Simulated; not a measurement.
# Sb: stress in a strained cell, part 2 of 2

Aim: deform Sb (equal xy, yz and zx engineering shear strains of -2 %) and compute stress, forces and field gradients with LAPW, PAW and all-electron datasets made for the crystal.

DFT PBE; a database cell (COD). «Crystal datasets» are all-electron PAW datasets made for this crystal. Earlier steps stand in the parts before.

### Step 5. Datasets made for this crystal

input.yaml reads:

```yaml
crystal:
  lattice:
    - [3.3690001795, -0.0336900018, -0.0336900018]
    - [-1.7136764872, 2.9344847417, -0.0123313965]
    - [-0.0533, -0.0533, 5.33]
  atoms:
    - { symbol: Sb, position: [0.3333333333, 0.6666666667, 0.25] }
    - { symbol: Sb, position: [0.6666666667, 0.3333333333, 0.75] }
kpoints:
  mp_grid: { grid: [12, 12, 7] }
scf:
  occupations: { method: fermi_dirac, width: 0.05 }
hamiltonian:
  xc: pbe
  pseudopotentials: { kind: all_electron, datasets: crystal }
output:
  forces: true
  stress: true
  eigenvalues: true
  efg: { contact_densities: true }
```

The run is started by

```
dft run input.yaml --threads 1 --pin off --max-ram 3072MiB --backend cpu --events-out ev --progress --plain --runs-dir out
```

The program printed:

```text
hamiltonian.pseudopotentials.datasets: crystal makes datasets for this crystal and solves the spheres of its atoms anew in each pass: cutoff 180.0 eV, the density's 720.0 eV; for an error of 0.50 meV an atom under PBE, 1.0 meV for the cell; an energy difference from a run of another recipe may be off by several times the error for the cell, under r2SCAN by more, where some 0.1 meV an atom stays at smaller errors; Sb in spheres of 1.376 Å, 5 of its electrons in bands, 10 on its site; only band paths and densities of states list, in semicore columns, the levels of the semicore shells that are solved separately: 4d of Sb
Sb: output.efg is read without spin–orbit coupling, which moves field gradients at and beside such atoms by some per cent and up to a factor of two; PAW files take it under magnetization.noncollinear and magnetization.spin_orbit
Engine: dft
Pseudopotentials: kind: all_electron
Pseudopotential: Sb, paw, valence charge 15, recommended cutoff 180 eV (normal), Koelling and Harmon's equation, gaussian nucleus
Functional definition: PBE
  parameter kappa = 0.804
  parameter beta = 0.06672455060314922
  exchange = pbe_x(kappa = kappa, mu = beta*pi^2/3)
  correlation = pbe_c(beta = beta)
Crystal: 2 atoms, lattice volume = 52.376 Å³
Basis set: ecut = 180 eV, 295 PW (Γ), exchange–correlation on 30×30×48 points (8 copies of the dense FFT grid, shifted against one another)
Bands: 9, of which v1, the nominal top of the filled ones, is band 5 counted from 1 (4 counted from 0)
Symmetry: 2 space group operations
Space group: P-1 (ITA 2), of the structure as read, at distance tolerance 3.7e-5 Å
k-points: 506 of 1008
Non-local potential: Sb, projectors of the file, l = 0: 1, l = 1: 1
PAW form: soft (Blöchl's): semilocal exchange-correlation on the pseudo side does not see the compensation charge
PAW one-centre angular grid: Sb, 110 points (default); XC on its mesh's 1863 points in the sphere
Initial density: superposition of atomic densities (neutral atoms: chi_scale 0, normalization atom)
Initial wavefunctions: pseudopotential atomic-orbital guess
Functional: x = pbe(κ = 0.804, μ = 0.2195149727645171), c = pbe(β = 0.06672455060314922)
iter 1 solved again at ethr=6.42e-4 eV; its pass at ethr=1.00e-1 eV (dr2=6.42e-2 eV) is discarded
SCF iter   1: F=—  HF=-352735.818629 eV  |F-HF|=—  |Δ(HF+E_count)|=         —  Δρ=8.82e-3  dr2=4.53e-2  ethr=6.42e-4  ⟨swp⟩=5.5  Hψ=34930  notcnv=0
preconditioner: auto → none  [metal: Δε(μ)=0.007 eV  Ē_g=8.627 eV  σ=0.050 eV  W_gap=0.03  n_scr=2 (ndim 8)  ℏωp=16.2 eV  f_vac=0.000  D(μ)=1.28/eV (n_scr^D=2)  sad-step TF]
SCF iter   2: F=—  HF=-352735.811210 eV  |F-HF|=—  |Δ(HF+E_count)|=   7.42e-3  Δρ=5.53e-3  dr2=1.85e-2  ethr=4.53e-4  ⟨swp⟩=3.7  Hψ=11476  notcnv=0  defer=85
iter 3 solved again at ethr=8.50e-7 eV; its pass at ethr=1.85e-4 eV (dr2=8.50e-5 eV) is discarded
SCF iter   3: F=—  HF=-352735.804584 eV  |F-HF|=—  |Δ(HF+E_count)|=   6.63e-3  Δρ=3.90e-4  dr2=6.80e-5  ethr=8.50e-7  ⟨swp⟩=3.1  Hψ=22523  notcnv=0  defer=13
eigensolver tolerance schedule: the retry pair's looser diagonalisation over-reported the residual by 0.25 of it (diagonalisation noise at 0.25 of the residual, at the tolerance the schedule requests for it); recorded, not acted on — ethr = c·dr2/N_el stays at c = 1.0e-1
SCF iter   4: F=—  HF=-352735.804319 eV  |F-HF|=—  |Δ(HF+E_count)|=   2.65e-4  Δρ=1.98e-4  dr2=2.22e-5  ethr=6.80e-7  ⟨swp⟩=2.0  Hψ=7364  notcnv=0  defer=20
SCF iter   5: F=—  HF=-352735.804268 eV  |F-HF|=—  |Δ(HF+E_count)|=   5.07e-5  Δρ=3.26e-5  dr2=1.74e-6  ethr=2.22e-7  ⟨swp⟩=2.7  Hψ=7741  notcnv=0  defer=15
SCF iter   6: F=—  HF=-352735.804269 eV  |F-HF|=—  |Δ(HF+E_count)|=   4.19e-7  Δρ=3.38e-5  dr2=2.60e-6  ethr=1.74e-8  ⟨swp⟩=3.0  Hψ=9183  notcnv=0  defer=10
SCF iter   7: F=—  HF=-352735.804270 eV  |F-HF|=—  |Δ(HF+E_count)|=   1.17e-6  Δρ=5.45e-5  dr2=6.95e-6  ethr=1.74e-8  ⟨swp⟩=3.0  Hψ=9324  notcnv=0  defer=4  recentre
SCF iter   8: F=-352735.804268 eV  HF=-352735.804268 eV  |F-HF|=1.75e-10  |Δ(HF+E_count)|=   1.88e-6  Δρ=1.14e-6  dr2=6.84e-10  ethr=1.74e-8  ⟨swp⟩=3.0  Hψ=9056  notcnv=0  defer=3
SCF 1 converged in 8 iterations: F = -352735.804270 eV  dr2 = 6.84e-10
  Residual-converged pass: ⟨swp⟩=4.0  Hψ=10965  notcnv=0  max |occ|·‖R‖ = 5.3e-6 eV (tolerance 5.3e-6 eV)  dr2=3.04e-10  dr2_onsite=1.63e-9  max |Δocc| = 4.3e-9
SCF converged after 8 iterations
Free energy (F): -352735.804270 eV
Harris-Foulkes:  -352735.804270 eV  (|F-HF|=1.75e-10)
Internal energy: -352735.793864 eV  (E = F + TS)
E sigma→0 (E₀):  -352735.799067 eV
Entropy (-TS):   -0.010406 eV (-5.203 meV/atom)
Past the cutoff: the bands carry plane waves up to 1.75 times it, of which those up to 1.5 times it add -0.000055 eV an atom, each by itself; the spheres take 0.000067 eV an atom off the energy for waves past 1.75 times it
By the cutoff:   a pressure is off by up to 0.005 GPa (1.2 times the spheres' own share and the shells' term, over an atom's volume, and 0.004 GPa: a bound that held against runs at twice the plane waves)
Past the cutoffs: a stress includes 0.0006 GPa for waves and charges beyond them, in addition to the slope of what the spheres take
In the spheres:  the bands' charges fall short by 1.5e-7 e at most (sound up to 1e-3), those of shells solved beside the bands by 7.0e-7 e (sound up to 5e-4)
Fermi energy:    15.203516 eV
--- Per-component energies (eV) ---
  The terms above E_closure are by the made datasets' own strengths, without shells solved beside the bands.
--- Forces (eV/Å), atoms counted from 1 ---
  atom   1  Sb     0.03117900    -0.00137867    -0.00146617
  atom   2  Sb    -0.03117900     0.00137867     0.00146617
  max |Σ_I F_I| component: 0.00e0 eV/Å
--- Stress (GPa, compression-positive) ---
        3.309175      -0.267554       0.093449
       -0.267554       3.430634       0.116335
        0.093449       0.116335       2.406628
  P = ⅓ Tr σ = 3.0488 GPa (30.488 kbar)
  It holds what live shells' own plane waves past their cutoff add
--- PAW observables at the nuclei: V_zz in 10²¹ V/m², potentials from the cell's mean, atoms counted from 1 ---
  atom   1  Sb V_zz =    +2.402797   η = 0.6042   by run symmetry: allowed
            electrostatic potential = -8412.182138 V   contact ρ = 1350033.934640 e/Å³
  atom   2  Sb V_zz =    +2.402797   η = 0.6042   by run symmetry: allowed
            electrostatic potential = -8412.182138 V   contact ρ = 1350033.934640 e/Å³
--- Band table (eV; the first three rows and the last of 506) ---
  k-point 0: bands = ["2.0209", "6.2663", "9.2343", "18.3871", "18.6371", "20.1730", "20.4372", "21.2548", "22.7422"]
  k-point 1: bands = ["2.1302", "5.6828", "10.0352", "18.4695", "18.7188", "20.0980", "20.2071", "20.3812", "22.8204"]
  k-point 2: bands = ["2.4576", "4.6785", "11.6869", "18.1367", "18.7076", "18.9538", "19.8703", "20.1221", "23.0576"]
  k-point 505: bands = ["6.2550", "6.6863", "9.5046", "9.9531", "16.5198", "16.6208", "17.2282", "17.5774", "20.7942"]
  guard bands above this table: 0 of the run's 9 bands, where the rule asks 2: the bands that hold charge and the lowest empty level above them stay in the table. A level can be missing at the table's top as with no guard band: raise scf.n_extra_bands
```

Wall time 15 s (1 thread of Intel Xeon 6975P-C (Granite Rapids), shared host); peak memory 0.66 GiB.

This run gives: pressure 3.05 GPa; no gap; largest force 0.031 eV/Å; Vzz Sb1 2.40 (η = 0.60) (10²¹ V/m²).

### Step 6. Side by side

Stress (GPa, compression positive):

| method | xx | yy | zz | yz | xz | xy |
| --- | --- | --- | --- | --- | --- | --- |
| LAPW | 3.31 | 3.43 | 2.41 | 0.12 | 0.09 | -0.27 |
| PAW | 3.31 | 3.43 | 2.41 | 0.12 | 0.09 | -0.27 |
| crystal datasets | 3.31 | 3.43 | 2.41 | 0.12 | 0.09 | -0.27 |

Forces (eV/Å):

| atom | LAPW x | LAPW y | LAPW z | PAW x | PAW y | PAW z | crystal datasets x | crystal datasets y | crystal datasets z |
| --- | --- | --- | --- | --- | --- | --- | --- | --- | --- |
| Sb1 | 0.031 | -0.001 | -0.001 | 0.031 | -0.001 | -0.001 | 0.031 | -0.001 | -0.001 |
| Sb2 | -0.031 | 0.001 | 0.001 | -0.031 | 0.001 | 0.001 | -0.031 | 0.001 | 0.001 |

| method | pressure (GPa) | largest force (eV/Å) | Vzz Sb1 (10²¹ V/m²) | SCF cycles, all passes |
| --- | --- | --- | --- | --- |
| LAPW | 3.05 | 0.031 | – | 7 |
| PAW | 3.05 | 0.031 | 2.43 | 6 |
| crystal datasets | 3.05 | 0.031 | 2.40 | 8 |

### Step 7. Results

This closing draws on all 2 parts.

| quantity | value |
| --- | --- |
| pressure | LAPW 3.05, PAW 3.05, crystal datasets 3.05 GPa |
| largest shear or deviatoric stress (LAPW) | 0.64 GPa |

The largest part of the stress beyond the pressure is 0.64 GPa in size, in the zz component; the atoms are carried along and not relaxed. No run of the undeformed cell stands beside it, so the pressure holds what the given cell had before the change. PAW: stress within 0.01 GPa of LAPW, forces within 1 meV/Å. Crystal datasets: stress within 0.01 GPa of LAPW, forces within 1 meV/Å. Spin-orbit coupling is left out, though the cell holds Sb; in elements this heavy it can shift bands and gaps by tenths of an eV.
